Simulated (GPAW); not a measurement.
# Ag3Au (I4/mmm) in GPAW: equation of state with LDA

Aim: the equation of state of Ag3Au with LDA.

Program: GPAW 26.7.0. These are calculated values, not measurements. Logs are shortened: lines on timing, memory, paths and dates and some standing lists are left out, and cuts for length are marked. The log counts tension as positive stress, the text compression.

### 1 The crystal as given

It takes space group I4/mmm (No. 139, tetragonal). The conventional cell has a = 4.119 Å, b = 4.119 Å, c = 8.195 Å, α = 90.00°, β = 90.00°, γ = 90.00°. Au (site symmetry 4/mmm) is surrounded by 12 Ag at 2.91 Å. Ag (site symmetry 4/mmm) is surrounded by 8 Ag at 2.91 Å and 4 Au at 2.91 Å. Around Ag (site symmetry -4m2) lie 4 Au at 2.91 Å and 8 Ag at 2.91 Å.

The cell comes from a database or a generator and needn't be the stable form of this composition.

### 2 Equation of state, LDA

Input file run.py:

```python
from ase import Atoms
from ase.eos import EquationOfState
from ase.io import Trajectory
from ase.units import GPa
from gpaw import GPAW, PW

atoms = Atoms(['Au', 'Ag', 'Ag', 'Ag'],
              cell=[[-2.059501, 2.059501, 4.09760052],
                    [2.059501, -2.059501, 4.09760052],
                    [2.059501, 2.059501, -4.09760052]],
              scaled_positions=[[0.0, 0.0, 0.0],
                                [0.5, 0.5, 0.0],
                                [0.25, 0.75, 0.5],
                                [0.75, 0.25, 0.5]],
              pbc=True)

traj = Trajectory('eos.traj', 'w')
volumes, energies = [], []
for x in [0.94, 0.96, 0.98, 1.0, 1.02, 1.04, 1.06]:
    a = atoms.copy()
    a.set_cell(atoms.cell * x**(1 / 3), scale_atoms=True)
    calc = GPAW(mode=PW(600),
                xc='LDA',
                kpts={'size': (6, 6, 6), 'gamma': True},
                occupations={'name': 'fermi-dirac', 'width': 0.05},
                nbands=53,
                convergence={'density': 1e-05, 'energy': 1e-05},
                maxiter=150,
                txt=f'eos-{x:.2f}.txt')
    a.calc = calc
    energies.append(a.get_potential_energy(force_consistent=True))
    volumes.append(a.get_volume())
    p = -a.get_stress()[:3].mean() / GPa
    calc.write(f'eos-{x:.2f}.gpw')
    traj.write(a)
    print(f'{x:.2f} {volumes[-1]:10.4f} A^3 {energies[-1]:14.6f} eV {p:9.3f} GPa', flush=True)

v0, e0, B = EquationOfState(volumes, energies, eos='birchmurnaghan').fit()
print(f'V0 = {v0:.4f} A^3, E0 = {e0:.6f} eV, B0 = {B / GPa:.2f} GPa')
```

Potentials or basis: the program's PAW data sets (release 1.2.1) made for this functional, pw.

Launch:

```
$ OMP_NUM_THREADS=1 python run.py
```

Log:

```text
__  _  _
 | _ |_)|_||  |
 |__||  | ||/\| - 26.7.0

Input parameters:
  mode=PW(ecut=600.0),
  convergence={'density': 1e-05, 'energy': 1e-05},
  kpts=MonkhorstPack(size=(6, 6, 6), gamma=True),
  maxiter=150,
  nbands=53,
  occupations=Occupations(name='fermi-dirac', width=0.05),
  xc=XC(name='LDA')

Diagonalizing LCAO Hamiltonian
Converting LCAO to pw mode

       Ag
         Ag

            Ag

       Au

Atoms  # Å, Bohr magnetons
|   | symbol |        x |         y |        z |    initial magnetic moments |
|---|--------|----------|-----------|----------|-----------------------------|
| 0 |     Au | 0.000000 |  0.000000 | 0.000000 | ( 0.0000,  0.0000,  0.0000) |
| 1 |     Ag | 0.000000 |  0.000000 | 4.013953 | ( 0.0000,  0.0000,  0.0000) |
| 2 |     Ag | 2.017459 | -0.000000 | 2.006976 | ( 0.0000,  0.0000,  0.0000) |
| 3 |     Ag | 0.000000 |  2.017459 | 2.006976 | ( 0.0000,  0.0000,  0.0000) |

Unit cell  # Å
| periodic |         x |         y |         z |  lengths |     angles |
|----------|-----------|-----------|-----------|----------|------------|
|      yes | -2.017459 |  2.017459 |  4.013953 | 4.924641 | 131.632279 |
|      yes |  2.017459 | -2.017459 |  4.013953 | 4.924641 | 131.632279 |
|      yes |  2.017459 |  2.017459 | -4.013953 | 4.924641 |  70.810426 |

Number of symmetries: 16
Symmetry operations  # r_c * U_cc + t_c -> r_c
|    | kind |            matrix            |
|----|------|------------------------------|
|  0 |  σ   |  1, 1, 1,  0, 0,-1,  0,-1, 0 |
|  1 |  C4  |  1, 1, 1,  0, 0,-1, -1, 0, 0 |
|  2 |  E   |  1, 0, 0,  0, 1, 0,  0, 0, 1 |
|  3 |  σ   |  1, 0, 0,  0, 1, 0, -1,-1,-1 |
|  4 |  σ   |  0, 1, 0,  1, 0, 0,  0, 0, 1 |
|  5 |  C2  |  0, 1, 0,  1, 0, 0, -1,-1,-1 |
|  6 |  C2  |  0, 0, 1, -1,-1,-1,  1, 0, 0 |
|  7 |  S4  |  0, 0, 1, -1,-1,-1,  0, 1, 0 |
|  8 |  C4  |  0, 0,-1,  1, 1, 1,  0,-1, 0 |
|  9 |  σ   |  0, 0,-1,  1, 1, 1, -1, 0, 0 |
| 10 |  σ   |  0,-1, 0, -1, 0, 0,  1, 1, 1 |
| 11 |  C2  |  0,-1, 0, -1, 0, 0,  0, 0,-1 |
| 12 |  C2  | -1, 0, 0,  0,-1, 0,  1, 1, 1 |
| 13 |  i   | -1, 0, 0,  0,-1, 0,  0, 0,-1 |
| 14 |  S4  | -1,-1,-1,  0, 0, 1,  1, 0, 0 |
| 15 |  C2  | -1,-1,-1,  0, 0, 1,  0, 1, 0 |

BZ-sampling:
  Number of BZ points: 216
  Number of IBZ points: 30

  Monkhorst-Pack size: [6, 6, 6]
  Monkhorst-Pack shift: [0.08333333333333333, 0.08333333333333333, 0.08333333333333333]

K-points  # in reciprocal-cell coordinates
|     |                                coordinates |     weight |
|-----|--------------------------------------------|------------|
|   0 | (  0.00000000,   0.00000000,   0.00000000) | 0.00462963 |
|   1 | (  0.16666667,  -0.16666667,   0.00000000) | 0.01851852 |
|   2 | (  0.16666667,  -0.16666667,   0.16666667) | 0.01851852 |
|   3 | (  0.16666667,   0.00000000,   0.00000000) | 0.03703704 |
|   4 | (  0.16666667,   0.16666667,  -0.16666667) | 0.00925926 |
|   5 | (  0.33333333,  -0.33333333,   0.00000000) | 0.01851852 |
|   6 | (  0.33333333,  -0.33333333,   0.16666667) | 0.03703704 |
|   7 | (  0.33333333,  -0.33333333,   0.33333333) | 0.01851852 |
|   8 | (  0.33333333,  -0.16666667,   0.00000000) | 0.07407407 |
|   9 | (  0.33333333,  -0.16666667,   0.16666667) | 0.03703704 |
| ... |                                            |            |
|  29 | (  0.50000000,   0.50000000,   0.50000000) | 0.00462963 |

Plane wave coefficients: 2204
Cutoff: 600.0 eV

Spin-components: 1 (collinear spins)
Bands:           53
Projectors:      24
Spin-degeneracy: 2
Datatype:        complex128

Parallelization:
  kpt:    1
  domain: 1
  band:   1

Density:
  Valence electrons: 62.0
  Components: 1
  Grid points: [28 28 28]
  Charge: 0.0  # |e|

Potential:
  Grid points: [28 28 28]

species:
  Au:
    name:    Gold
    Z:       79.0
    valence: 11
    core:    68
    charge:  0.0  # [|e|]
    compensation charges:
      type: gauss
      rc: 0.42  # [Å]
      lmax: 2
    cutoffs:
      filter: 2.33  # [Å]
      core: 2.81  # [Å]
    projectors
    | kind |    occ | energy [eV] | rcut [Å] |
    |------|--------|-------------|----------|
    |   6s |  1.000 |      -6.048 |    1.323 |
    |   6p |  0.000 |      -0.888 |    1.323 |
    |   5d | 10.000 |      -7.129 |    1.323 |
    |    s |        |      21.163 |    1.323 |
    |    p |        |      26.323 |    1.323 |
    |    d |        |      20.082 |    1.323 |

    Using partial waves for Au as LCAO basis

  Ag:
    name:    Silver
    Z:       47.0
    valence: 17
    core:    30
    charge:  0.0  # [|e|]
    compensation charges:
      type: gauss
      rc: 0.40  # [Å]
      lmax: 2
    cutoffs:
      filter: 2.35  # [Å]
      core: 2.19  # [Å]
    projectors
    | kind |    occ | energy [eV] | rcut [Å] |
    |------|--------|-------------|----------|
    |   5s |  1.000 |      -4.708 |    1.286 |
    |   4p |  6.000 |     -58.678 |    1.328 |
    |   5p |  0.000 |      -0.844 |    1.328 |
    |   4d | 10.000 |      -7.664 |    1.180 |
    |    s |        |      22.503 |    1.286 |
    |    d |        |      19.547 |    1.180 |

    Using partial waves for Ag as LCAO basis

Reference energy: -949707.169696  # eV

eigensolver:
  PPCG
  Converge bands: occupied
  niter=2

density mixing:
  MSR1-Mixer
  Pratt-step length: 0.05
  Maximum mixing coefficient: 0.75
  Old densities: 10
  SVD Regularization: 0.005
  Good broyden scale: 1.0
  Trust region scale: 1.0
  Backstep threshold: 4.0
  History deletion threshold: 6.0
  Fourier metric: weight=20.0, sigma=0.015

occupation numbers:
  Fermi-Dirac:
    width: 0.0500  # eV

poisson solver:
  ecut: 4800.0  # eV

xc functional:
  name: None

convergence criteria:
- Maximum integral of absolute [dens]ity change: 1e-05 electrons / valence electron
- Maximum [total energy] change in last 3 cyles: 1e-05 eV / valence electron
- Maximum integral of absolute [eigenst]ate change: 4e-08 eV^2 / valence electron
maximum number of iterations: 150

SCF iterations
|iter     | |      energy | eigst |  dens |
|---------|-|-------------|-------|-------|
|iter:   1| |  -17.607105 | +0.08 |       |
|iter:   2| |  -17.467281 | -2.15 | -1.28 |
|iter:   3| |  -30.384737 | -0.94 | -1.28 |
|iter:   4| |  -17.247436 | -1.52 | -0.80 |
|iter:   5| |  -16.383959 | -2.21 | -1.39 |
|iter:   6| |  -16.381564 | -4.06 | -2.68 |
|iter:   7| |  -16.380602 | -5.30 | -2.92 |
|iter:   8| |  -16.380601 | -6.11 | -3.57 |
|iter:   9| |  -16.380602c| -6.93 | -4.17 |
|iter:  10| |  -16.380602c| -7.98c| -4.70 |
|iter:  11| |  -16.380602c| -7.97c| -5.09c|

Converged in 11 steps
Energy contributions relative to reference atoms: (reference = -949707.169696)

Energy contributions:
  Kinetic:         -12.584994
  Coulomb:           8.556783
  Zero:              0.482615
  External:          0.000000
  Xc:              -12.829260
  Entropy:          -0.011492
  Spinorbit:         0.000000
  ----------------------------
  Free energy:     -16.386348
  Extrapolated:    -16.380602

dipole moment: (-13.315282, -13.315282, -1.233179)  # |e|*Ang

Fermi level: 8.880
Eigenvalues  # (at kpt = [0.000, 0.000, 0.000])
| band index |      eig [eV] | occ [0-2] |
|------------|---------------|-----------|
|          0 |       -46.530 |     2.000 |
|        ... |               |           |
|         22 |         5.156 |     2.000 |
|         23 |         5.240 |     2.000 |
|         24 |         5.558 |     2.000 |
|         25 |         6.255 |     2.000 |
|         26 |         6.263 |     2.000 |
|         27 |         6.540 |     2.000 |
[... 8 lines left out ...]
|         36 |        15.987 |     0.000 |
|         37 |        16.487 |     0.000 |
|        ... |               |           |
|         52 |        34.379 |     0.000 |

No gap
No difference between direct/indirect transitions

Stress tensor  # eV/Ang^3
|        x |         y |         z |
|----------|-----------|-----------|
| 0.007407 |  0.000000 |  0.000000 |
| 0.000000 |  0.007407 | -0.000000 |
| 0.000000 | -0.000000 |  0.001310 |

# Writing to eos-0.94.gpw (mode='')
```

Run time: 14 min. Hardware: 1 thread of Arm Neoverse V1, shared host; peak memory 0.51 GiB.

Results:

```
Equilibrium volume                        : 16.25 Å³/atom (rough: see the caveat)
Bulk modulus at fixed shape and positions : 150 GPa (rough)
```

Energy against volume, from the lowest point:
```tsv
volume (Å³/atom)	energy (meV/atom)
16.337	0.00
16.685	4.98
17.033	15.77
17.380	31.60
17.728	51.79
18.075	75.72
18.423	102.88
```

Caveat: with this Au data set, volumes or pressures lay over 1.5 % or 2 GPa off other programs in two to four cells of ten; the minimum lies near or beyond the end of the volumes run; the cell was scaled at fixed shape and fractional positions, which overstates the stiffness of a crystal with free parameters, most of all of layers and chains. The run has no spin-orbit coupling, so splittings on Au are missing.
